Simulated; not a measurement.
# H₄HfO₃Se: one molecule under many settings

How do the results and run time of H₄HfO₃Se respond when the settings are drawn wide?

Computed with an electronic-structure code, Gaussian basis. Level: the settings change from run to run.

## Step 1: The relaxed structure

An earlier PBE0-D4 in a triple-zeta def2 set relaxation fixed the geometry. Hf takes a core potential in def2 sets; no spin-orbit term is included.

SMILES `[OH][Hf]([OH])([OH])[SeH]`, 9 atoms, charge 0, spin multiplicity 1.

Atoms are counted from 1 here; the program's logs count them from 0.

Bond lengths: O1–Hf2 1.918 Å, O1–H6 0.951 Å, Hf2–O3 1.915 Å, Hf2–O4 1.919 Å, Hf2–Se5 2.617 Å, O3–H7 0.952 Å, O4–H8 0.951 Å, Se5–H9 1.472 Å. Angles: Hf2–O1–H6 161.1°, O1–Hf2–O3 112.6°, O1–Hf2–O4 108.9°, O1–Hf2–Se5 109.7°, O3–Hf2–O4 111.6°, O3–Hf2–Se5 104.2°, O4–Hf2–Se5 109.7°, Hf2–O3–H7 159.7°, Hf2–O4–H8 158.5°, Hf2–Se5–H9 90.3°.

## Step 2: BHLYP/ANO-RCC-VTZP

This run has multiplicity 3, restricted open-shell orbitals, atoms shaken by 0.03 Å, D3(BJ) dispersion.

Input file in.yaml:

```yaml
crystal:
  periodic: [false, false, false]
  atoms:
    - {symbol: O, position_ang: [-0.219241, 0.959115, -1.531835]}
    - {symbol: Hf, position_ang: [0.147175, -0.056715, -0.032953]}
    - {symbol: O, position_ang: [2.079522, -0.396714, 0.156424]}
    - {symbol: O, position_ang: [-0.870946, -1.654388, -0.110885]}
    - {symbol: Se, position_ang: [-0.443988, 1.307950, 2.138528]}
    - {symbol: H, position_ang: [-0.589297, 1.309570, -2.361626]}
    - {symbol: H, position_ang: [2.925362, -0.464308, 0.016994]}
    - {symbol: H, position_ang: [-1.154283, -2.563049, 0.073475]}
    - {symbol: H, position_ang: [-1.851362, 1.569909, 1.606340]}
basis:
  gaussian: {orbitals: ANO-RCC-VTZP}
magnetization: {spin_polarized: false, initial_magnetization: 2}
hamiltonian: {xc: {name: BHLYP}, dispersion: d3bj}
output: {forces: true}
```

Launch:

```
$ dft run in.yaml --threads 4 --pin off --events-out ev --progress --plain --max-ram 11315MiB
```

The program printed:

```text
Functional definition: BHLYP
  name "BHLYP"
  cite "Becke, J. Chem. Phys. 98, 1372 (1993) doi:10.1063/1.464304"
  cite "Becke, Phys. Rev. A 38, 3098 (1988) doi:10.1103/PhysRevA.38.3098"
  cite "Lee, Yang & Parr, Phys. Rev. B 37, 785 (1988) doi:10.1103/PhysRevB.37.785"
  parameter a = 0.5
  exchange = (1 - a)*b88_x + a*exact_x
  correlation = lyp_c
2160 factors; integrals over basis functions are off by at most 1.1e-3 eV
mean field evaluation 1: about -482662.1998 eV, gradient 9.9e1 eV
mean field evaluation 2: about -482662.2521 eV, gradient 9.9e1 eV
mean field evaluation 4: about -482676.3240 eV, gradient 2.6e1 eV
mean field evaluation 8: about -482678.8128 eV, gradient 1.4e0 eV
mean field evaluation 16: about -482678.8556 eV, gradient 8.3e-2 eV
mean field evaluation 32: about -482678.8559 eV, gradient 4.5e-5 eV
mean field evaluation 64: about -482666.2658 eV, gradient 7.5e1 eV
mean field -482678.85588137 eV, -17738.1207821611 hartree, gradient 1.8e-5 eV, S^2 2.000000; 6 other end points of the search recorded, 0 dependent functions left out
the calculation of the forces begins
reference -482678.85610612 eV, -17738.1207904204 hartree; 68, 66 occupied and 225, 227 virtual orbitals, 2160 factors
Total energy: -482679.17529333 eV, -17738.1325203342 hartree
Relativity: scalar
Atom 0 at    -0.219241     0.959115    -1.531835 Å, force    -0.948977     1.628976    -2.586696 eV/Å
Atom 1 at     0.147175    -0.056715    -0.032953 Å, force     2.447053    -1.188856     1.548171 eV/Å
Atom 2 at     2.079522    -0.396714     0.156424 Å, force    -7.696171     0.566233     0.630463 eV/Å
Atom 3 at    -0.870946    -1.654388    -0.110885 Å, force    -0.559952    -1.449873     0.516854 eV/Å
Atom 4 at    -0.443988     1.307950     2.138528 Å, force     2.283398    -0.601173     0.620267 eV/Å
Atom 5 at    -0.589297     1.309570    -2.361626 Å, force     0.639548    -0.552138     1.380032 eV/Å
Atom 6 at     2.925362    -0.464308     0.016994 Å, force     6.393913    -0.516176    -1.111744 eV/Å
Atom 7 at    -1.154283    -2.563049     0.073475 Å, force     0.431226     1.302749    -0.315746 eV/Å
Atom 8 at    -1.851362     1.569909     1.606340 Å, force    -2.990038     0.810259    -0.681599 eV/Å
Dipole moment:     0.188618    -0.331515    -0.460755 e Å
```

It took 2.6 min on 4 threads of Arm Neoverse V2, shared host; peak memory 2.5 GiB.

Largest force 7.743 eV/Å, dipole 2.87 D.

## Step 3: wPBEh/def2-TZVPD

Options: atoms shaken by 0.03 Å, a grid of angular degree 23.

Input file in.yaml:

```yaml
crystal:
  periodic: [false, false, false]
  atoms:
    - {symbol: O, position_ang: [-0.249384, 0.998378, -1.573219]}
    - {symbol: Hf, position_ang: [0.119538, -0.044724, 0.029542]}
    - {symbol: O, position_ang: [2.034988, -0.433931, 0.218571]}
    - {symbol: O, position_ang: [-0.904488, -1.575570, -0.050558]}
    - {symbol: Se, position_ang: [-0.512352, 1.319855, 2.094214]}
    - {symbol: H, position_ang: [-0.578634, 1.279284, -2.354889]}
    - {symbol: H, position_ang: [2.966143, -0.427386, -0.041603]}
    - {symbol: H, position_ang: [-1.122746, -2.550321, 0.117062]}
    - {symbol: H, position_ang: [-1.831194, 1.490116, 1.637084]}
basis:
  gaussian: {orbitals: def2-TZVPD, final_grid: {core_spheres: 8, valence_spheres: 7, degree: 23}}
hamiltonian: {xc: {name: wPBEh}}
output: {forces: true}
```

Launched as before.

The program printed:

```text
Functional definition: wPBEh
  name "wPBEh"
  cite "Heyd, Scuseria & Ernzerhof, J. Chem. Phys. 118, 8207 (2003) doi:10.1063/1.1564060"
  cite "Krukau, Vydrov, Izmaylov & Scuseria, J. Chem. Phys. 125, 224106 (2006) doi:10.1063/1.2404663"
  cite "Heyd & Scuseria, J. Chem. Phys. 120, 7274 (2004) doi:10.1063/1.1668634"
  cite "Ernzerhof & Perdew, J. Chem. Phys. 109, 3313 (1998) doi:10.1063/1.476928"
  cite "Perdew, Burke & Ernzerhof, Phys. Rev. Lett. 77, 3865 (1996) doi:10.1103/PhysRevLett.77.3865"
  parent pbe
  parameter a = 0.25
  parameter omega = 0.11/bohr
  exchange = wpbe_x - a*pbe_x_sr(omega) + a*exact_x_sr(omega)
  correlation = pbe_c
1648 factors; their error is unknown
161 factors; integrals over basis functions are off by at most 9.7e-6 eV
mean field evaluation 1: about -72840.5051 eV, gradient 1.0e2 eV
mean field evaluation 2: about -72761.7999 eV, gradient 2.2e2 eV
mean field evaluation 4: about -72856.9588 eV, gradient 1.3e1 eV
mean field evaluation 8: about -72857.3765 eV, gradient 1.9e-1 eV
mean field evaluation 16: about -72857.6842 eV, gradient 4.6e-3 eV
mean field -72857.68421366 eV, -2677.4705101401 hartree, gradient 6.9e-5 eV, S^2 0.000000; 0 other end points of the search recorded, 0 dependent functions left out
the calculation of the forces begins
reference -72857.68428791 eV, -2677.4705128685 hartree; 37, 37 occupied and 219, 219 virtual orbitals, 1648 factors
Total energy: -72857.68428791 eV, -2677.4705128685 hartree
Atom 0 at    -0.249384     0.998378    -1.573219 Å, force     1.566667    -1.542208     3.978998 eV/Å
Atom 1 at     0.119538    -0.044724     0.029542 Å, force     2.344221     1.950629    -1.129382 eV/Å
Atom 2 at     2.034988    -0.433931     0.218571 Å, force    -0.160139     0.108956    -0.173230 eV/Å
Atom 3 at    -0.904488    -1.575570    -0.050558 Å, force    -1.837497    -4.733043     0.459311 eV/Å
Atom 4 at    -0.512352     1.319855     2.094214 Å, force     1.373819     0.181276     1.180571 eV/Å
Atom 5 at    -0.578634     1.279284    -2.354889 Å, force    -1.486183     1.232443    -3.479250 eV/Å
Atom 6 at     2.966143    -0.427386    -0.041603 Å, force    -0.741938     0.003218     0.181455 eV/Å
Atom 7 at    -1.122746    -2.550321     0.117062 Å, force     0.502264     2.606594    -0.484423 eV/Å
Atom 8 at    -1.831194     1.490116     1.637084 Å, force    -1.561214     0.192135    -0.534050 eV/Å
Dipole moment:     0.019201    -0.466455    -0.506829 e Å
```

Run time: 7.5 s. Hardware: 4 threads of Arm Neoverse V2, shared host; peak memory 0.95 GiB.

Largest force 5.098 eV/Å, dipole 3.31 D.

## Step 4: MP2/def2-mTZVP

This run has atoms shaken by 0.08 Å, relativity set to none.

Input file in.yaml:

```yaml
crystal:
  periodic: [false, false, false]
  atoms:
    - {symbol: O, position_ang: [-0.320111, 0.964152, -1.360038]}
    - {symbol: Hf, position_ang: [0.222967, 0.013731, 0.000784]}
    - {symbol: O, position_ang: [1.944230, -0.379191, 0.202682]}
    - {symbol: O, position_ang: [-0.733733, -1.579476, -0.055662]}
    - {symbol: Se, position_ang: [-0.360337, 1.264254, 2.059175]}
    - {symbol: H, position_ang: [-0.596629, 1.184560, -2.412613]}
    - {symbol: H, position_ang: [3.049404, -0.397560, -0.064678]}
    - {symbol: H, position_ang: [-1.227450, -2.549311, -0.020578]}
    - {symbol: H, position_ang: [-1.850103, 1.450926, 1.624318]}
basis:
  gaussian: {orbitals: def2-mTZVP}
hamiltonian: {xc: {name: HF}, pseudopotentials: {relativity: none}}
correlation: {method: mp2}
output: {forces: true}
```

The command is unchanged.

The program printed:

```text
Functional definition: HF
  name "HF"
  cite "Fock, Z. Phys. 61, 126 (1930) doi:10.1007/BF01340294"
  parent pbe
  exchange = exact_x
  correlation = 0
1507 factors; integrals over basis functions are off by at most 1.1e-3 eV
mean field evaluation 1: about -72766.7990 eV, gradient 6.6e1 eV
mean field evaluation 2: about -72766.8494 eV, gradient 6.6e1 eV
mean field evaluation 4: about -72774.4871 eV, gradient 3.1e0 eV
mean field evaluation 8: about -72774.5440 eV, gradient 3.9e-1 eV
mean field -72774.54480803 eV, -2674.4151933368 hartree, gradient 2.5e-6 eV, S^2 0.000000; 0 other end points of the search recorded, 0 dependent functions left out
12 core orbitals not correlated: weight in the atoms' cores, before any rotation towards them, 1.000 or more for the frozen orbitals, at most 0.000 for the correlated occupied ones
reference -72774.54480803 eV, -2674.4151933368 hartree; 25, 25 occupied and 119, 119 virtual orbitals, 1507 factors
second order -30.34704897 eV of doubles, -0.00000000 eV of singles
the calculation of the forces begins
mean field evaluation 16: about -72774.4445 eV, gradient 9.9e-1 eV
Total energy: -72804.89185699 eV, -2675.5304268164 hartree
Atom 0 at    -0.320111     0.964152    -1.360038 Å, force    -3.349013     5.333157   -11.235176 eV/Å
Atom 1 at     0.222967     0.013731     0.000784 Å, force    -2.527475    -2.065997     4.546924 eV/Å
Atom 2 at     1.944230    -0.379191     0.202682 Å, force    11.590075    -1.242387    -0.831268 eV/Å
Atom 3 at    -0.733733    -1.579476    -0.055662 Å, force    -3.519888    -6.437802    -0.041419 eV/Å
Atom 4 at    -0.360337     1.264254     2.059175 Å, force    -1.864170     1.381137     1.601709 eV/Å
Atom 5 at    -0.596629     1.184560    -2.412613 Å, force     1.132154    -0.800460     4.483496 eV/Å
Atom 6 at     3.049404    -0.397560    -0.064678 Å, force    -4.949949     0.034699     1.257300 eV/Å
Atom 7 at    -1.227450    -2.549311    -0.020578 Å, force     2.059807     3.974657    -0.122896 eV/Å
Atom 8 at    -1.850103     1.450926     1.624318 Å, force     1.428459    -0.177003     0.341329 eV/Å
Dipole moment:     0.213723    -0.344103    -0.937564 e Å
```

It took 6.5 s on 4 threads of Arm Neoverse V2, shared host; peak memory 0.56 GiB.

Largest force 12.880 eV/Å, dipole 4.91 D.

## Step 5: r2SCAN50/def2-TZVP

Options: a grid of angular degree 47, relativity set to scalar, high accuracy.

Input file in.yaml:

```yaml
crystal:
  periodic: [false, false, false]
  atoms:
    - {symbol: O, position_ang: [-0.230372, 1.005599, -1.568721]}
    - {symbol: Hf, position_ang: [0.154655, -0.041197, -0.008761]}
    - {symbol: O, position_ang: [2.022944, -0.414649, 0.183303]}
    - {symbol: O, position_ang: [-0.885617, -1.652895, -0.071190]}
    - {symbol: Se, position_ang: [-0.453218, 1.320780, 2.141869]}
    - {symbol: H, position_ang: [-0.606799, 1.278882, -2.398500]}
    - {symbol: H, position_ang: [2.951951, -0.448378, -0.021264]}
    - {symbol: H, position_ang: [-1.128282, -2.556976, 0.099344]}
    - {symbol: H, position_ang: [-1.825253, 1.508845, 1.643931]}
basis:
  gaussian: {orbitals: def2-TZVP, final_grid: {core_spheres: 20, valence_spheres: 16, degree: 47}}
hamiltonian: {xc: {name: r2SCAN50}, pseudopotentials: {relativity: scalar}}
accuracy: high
```

Launched as before.

The program printed:

```text
Functional definition: r2SCAN50
  name "r2SCAN50"
  cite "Bursch, Neugebauer, Ehlert & Grimme, J. Chem. Phys. 156, 134105 (2022) doi:10.1063/5.0086040"
  cite "Furness, Kaplan, Ning, Perdew & Sun, J. Phys. Chem. Lett. 11, 8208 (2020) doi:10.1021/acs.jpclett.0c02405"
  cite "Furness, Kaplan, Ning, Perdew & Sun, J. Phys. Chem. Lett. 11, 9248 (2020) doi:10.1021/acs.jpclett.0c03077"
  parent r2scan
  parameter a = 0.5
  parameter k0 = 0.174
  parameter k1 = 0.065
  parameter a1 = 4.9479
  exchange = (1 - a)*r2scan_x(k0 = k0, k1 = k1, a1 = a1) + a*exact_x
  correlation = r2scan_c
3523 factors; integrals over basis functions are off by at most 1.3e-6 eV
mean field evaluation 1: about -73455.8204 eV, gradient 8.4e1 eV
mean field evaluation 2: about -73445.5302 eV, gradient 1.1e2 eV
mean field evaluation 4: about -73467.1579 eV, gradient 2.5e0 eV
mean field evaluation 8: about -73467.2800 eV, gradient 3.1e-1 eV
mean field evaluation 16: about -73467.2802 eV, gradient 2.1e-4 eV
mean field -73467.28017225 eV, -2699.8727484193 hartree, gradient 7.0e-8 eV, S^2 0.000000; 0 other end points of the search recorded, 0 dependent functions left out
reference -73467.28017292 eV, -2699.8727484436 hartree; 37, 37 occupied and 168, 168 virtual orbitals, 3523 factors
Total energy: -73467.28017292 eV, -2699.8727484436 hartree
Relativity: scalar
```

It took 16 s on 4 threads of Arm Neoverse V2, shared host; peak memory 1.2 GiB.

## Step 6: CAM-B3LYP/def2-mTZVP

Set apart from the defaults: charge -1, multiplicity 2, D3(BJ) dispersion.

in.yaml, as its differences from that of step 5:

```diff
@@ -13,4 +13,6 @@
 basis:
-  gaussian: {orbitals: def2-TZVP, final_grid: {core_spheres: 20, valence_spheres: 16, degree: 47}}
-hamiltonian: {xc: {name: r2SCAN50}, pseudopotentials: {relativity: scalar}}
-accuracy: high
+  gaussian: {orbitals: def2-mTZVP}
+total_charge: -1
+magnetization: {spin_polarized: true, initial_magnetization: 1}
+hamiltonian: {xc: {name: CAM-B3LYP}, dispersion: d3bj}
+output: {forces: true}
```

Launched as before.

The program printed:

```text
Functional definition: CAM-B3LYP
  name "CAM-B3LYP"
  cite "Yanai, Tew & Handy, Chem. Phys. Lett. 393, 51 (2004) doi:10.1016/j.cplett.2004.06.011"
  cite "Iikura, Tsuneda, Yanai & Hirao, J. Chem. Phys. 115, 3540 (2001) doi:10.1063/1.1383587"
  cite "Becke, Phys. Rev. A 38, 3098 (1988) doi:10.1103/PhysRevA.38.3098"
  cite "Lee, Yang & Parr, Phys. Rev. B 37, 785 (1988) doi:10.1103/PhysRevB.37.785"
  cite "Vosko, Wilk & Nusair, Can. J. Phys. 58, 1200 (1980) doi:10.1139/p80-159"
  parameter alpha = 0.19
  parameter beta = 0.46
  parameter omega = 0.33/bohr
  parameter ac = 0.81
  # Exact exchange under (alpha + beta erf(omega r))/r, Becke's under what is left of 1/r.
  exchange = (1 - alpha - beta)*b88_x + beta*b88_x_sr(omega) + alpha*exact_x + beta*exact_x_lr(omega)
  correlation = (1 - ac)*vwn5_c + ac*lyp_c
1507 factors; integrals over basis functions are off by at most 1.0e-3 eV
452 factors; integrals over basis functions are off by at most 1.5e-5 eV
mean field evaluation 1: about -72862.4616 eV, gradient 4.8e1 eV
mean field evaluation 2: about -72848.5649 eV, gradient 8.1e1 eV
mean field evaluation 4: about -72870.4697 eV, gradient 1.5e0 eV
mean field evaluation 8: about -72870.4916 eV, gradient 1.1e-1 eV
mean field evaluation 16: about -72870.4918 eV, gradient 4.6e-3 eV
mean field evaluation 32: about -72870.4918 eV, gradient 2.9e-5 eV
mean field -72870.49180012 eV, -2677.9411802612 hartree, gradient 2.9e-5 eV, S^2 0.750534; 6 other end points of the search recorded, 0 dependent functions left out
the calculation of the forces begins
reference -72870.49194674 eV, -2677.9411856491 hartree; 38, 37 occupied and 118, 119 virtual orbitals, 1507 factors
Total energy: -72870.67054430 eV, -2677.9477489885 hartree
Atom 0 at    -0.230372     1.005599    -1.568721 Å, force     0.192306     0.329353     0.212230 eV/Å
Atom 1 at     0.154655    -0.041197    -0.008761 Å, force     0.117218    -0.283613    -0.446521 eV/Å
Atom 2 at     2.022944    -0.414649     0.183303 Å, force    -0.110299    -0.082770     0.447903 eV/Å
Atom 3 at    -0.885617    -1.652895    -0.071190 Å, force    -0.321638     0.210262    -0.113635 eV/Å
Atom 4 at    -0.453218     1.320780     2.141869 Å, force     0.233947     0.263003     0.609456 eV/Å
Atom 5 at    -0.606799     1.278882    -2.398500 Å, force    -0.263079     0.016311    -0.463420 eV/Å
Atom 6 at     2.951951    -0.448378    -0.021264 Å, force     0.493611     0.026379    -0.248223 eV/Å
Atom 7 at    -1.128282    -2.556976     0.099344 Å, force     0.002727    -0.515970     0.140656 eV/Å
Atom 8 at    -1.825253     1.508845     1.643931 Å, force    -0.344793     0.037046    -0.138446 eV/Å
Dipole moment:    -0.024552    -0.078453    -0.126305 e Å
```

Run time: 16 s. Hardware: 4 threads of Arm Neoverse V2, shared host; peak memory 0.79 GiB.

Largest force 0.704 eV/Å, ⟨S²⟩ 0.751.

## Step 7: r2SCAN0/def2-TZVPD

Options: a point charge of 1.00 e beside it.

in.yaml, as its differences from that of step 6:

```diff
@@ -13,6 +13,4 @@
 basis:
-  gaussian: {orbitals: def2-mTZVP}
-total_charge: -1
-magnetization: {spin_polarized: true, initial_magnetization: 1}
-hamiltonian: {xc: {name: CAM-B3LYP}, dispersion: d3bj}
+  gaussian: {orbitals: def2-TZVPD, point_charges: [{charge: 1.00, position_ang: [7.948, 0.996, -0.150]}]}
+hamiltonian: {xc: {name: r2SCAN0}}
 output: {forces: true}
```

Same command.

The program printed:

```text
Functional definition: r2SCAN0
  name "r2SCAN0"
  cite "Bursch, Neugebauer, Ehlert & Grimme, J. Chem. Phys. 156, 134105 (2022) doi:10.1063/5.0086040"
  cite "Furness, Kaplan, Ning, Perdew & Sun, J. Phys. Chem. Lett. 11, 8208 (2020) doi:10.1021/acs.jpclett.0c02405"
  cite "Furness, Kaplan, Ning, Perdew & Sun, J. Phys. Chem. Lett. 11, 9248 (2020) doi:10.1021/acs.jpclett.0c03077"
  parent r2scan
  parameter a = 0.25
  parameter k0 = 0.174
  parameter k1 = 0.065
  parameter a1 = 4.9479
  exchange = (1 - a)*r2scan_x(k0 = k0, k1 = k1, a1 = a1) + a*exact_x
  correlation = r2scan_c
1648 factors; their error is unknown
mean field evaluation 1: about -72852.5497 eV, gradient 9.6e1 eV
mean field evaluation 2: about -72811.3960 eV, gradient 1.8e2 eV
mean field evaluation 4: about -72867.0071 eV, gradient 6.8e0 eV
mean field evaluation 8: about -72867.1279 eV, gradient 2.0e-1 eV
mean field evaluation 16: about -72867.4419 eV, gradient 4.0e-3 eV
mean field -72867.44190494 eV, -2677.8290986804 hartree, gradient 2.9e-5 eV, S^2 0.000000; 0 other end points of the search recorded, 0 dependent functions left out
the calculation of the forces begins
reference -72867.44192583 eV, -2677.8290994481 hartree; 37, 37 occupied and 219, 219 virtual orbitals, 1648 factors
Total energy: -72867.44192583 eV, -2677.8290994481 hartree
Atom 0 at    -0.230372     1.005599    -1.568721 Å, force     0.061653    -0.010139    -0.072255 eV/Å
Atom 1 at     0.154655    -0.041197    -0.008761 Å, force    -0.690833    -0.018113    -0.019548 eV/Å
Atom 2 at     2.022944    -0.414649     0.183303 Å, force     0.726831    -0.003309    -0.047480 eV/Å
Atom 3 at    -0.885617    -1.652895    -0.071190 Å, force     0.162618    -0.002885     0.040236 eV/Å
Atom 4 at    -0.453218     1.320780     2.141869 Å, force    -0.089112    -0.028888    -0.142446 eV/Å
Atom 5 at    -0.606799     1.278882    -2.398500 Å, force     0.032932    -0.053564     0.162601 eV/Å
Atom 6 at     2.951951    -0.448378    -0.021264 Å, force    -0.390263    -0.055717     0.045873 eV/Å
Atom 7 at    -1.128282    -2.556976     0.099344 Å, force    -0.001831     0.167866    -0.035627 eV/Å
Atom 8 at    -1.825253     1.508845     1.643931 Å, force     0.164352    -0.017502     0.054553 eV/Å
Dipole moment:    -0.068274    -0.387301    -0.584200 e Å
```

It took 13 s on 4 threads of Arm Neoverse V2, shared host; peak memory 0.94 GiB.

Largest force 0.728 eV/Å, dipole 3.38 D.

## Step 8: SVWN5/def2-mTZVPP

Options: atoms shaken by 0.08 Å.

Input file in.yaml:

```yaml
crystal:
  periodic: [false, false, false]
  atoms:
    - {symbol: O, position_ang: [-0.274136, 1.092719, -1.620695]}
    - {symbol: Hf, position_ang: [0.121251, -0.137703, 0.047634]}
    - {symbol: O, position_ang: [1.931526, -0.335155, 0.240534]}
    - {symbol: O, position_ang: [-0.952452, -1.588811, 0.005511]}
    - {symbol: Se, position_ang: [-0.511432, 1.201123, 2.149921]}
    - {symbol: H, position_ang: [-0.560230, 1.084312, -2.477317]}
    - {symbol: H, position_ang: [2.969793, -0.498451, -0.054332]}
    - {symbol: H, position_ang: [-1.025832, -2.605755, 0.050113]}
    - {symbol: H, position_ang: [-1.697801, 1.467887, 1.804946]}
basis:
  gaussian: {orbitals: def2-mTZVPP}
hamiltonian: {xc: {name: SVWN5}}
```

Launched as before.

The program printed:

```text
Functional definition: SVWN5
  name "SVWN5"
  cite "Dirac, Proc. Camb. Phil. Soc. 26, 376 (1930) doi:10.1017/S0305004100016108"
  cite "Slater, Phys. Rev. 81, 385 (1951) doi:10.1103/PhysRev.81.385"
  cite "Vosko, Wilk & Nusair, Can. J. Phys. 58, 1200 (1980) doi:10.1139/p80-159"
  exchange = slater_x
  correlation = vwn5_c
1383 factors; their error is unknown
mean field evaluation 1: about -72709.7700 eV, gradient 1.1e2 eV
mean field evaluation 2: about -72516.5995 eV, gradient 2.9e2 eV
mean field evaluation 4: about -72727.5034 eV, gradient 3.8e1 eV
mean field evaluation 8: about -72730.0995 eV, gradient 1.3e0 eV
mean field evaluation 16: about -72730.0684 eV, gradient 1.6e-3 eV
mean field -72730.06843025 eV, -2672.7807166007 hartree, gradient 5.2e-5 eV, S^2 0.000000; 0 other end points of the search recorded, 0 dependent functions left out
reference -72730.06846711 eV, -2672.7807179555 hartree; 37, 37 occupied and 127, 127 virtual orbitals, 1383 factors
Total energy: -72730.06846711 eV, -2672.7807179555 hartree
```

It took 1.1 s on 4 threads of Arm Neoverse V2, shared host.

(Continued in part 2 of 2.)
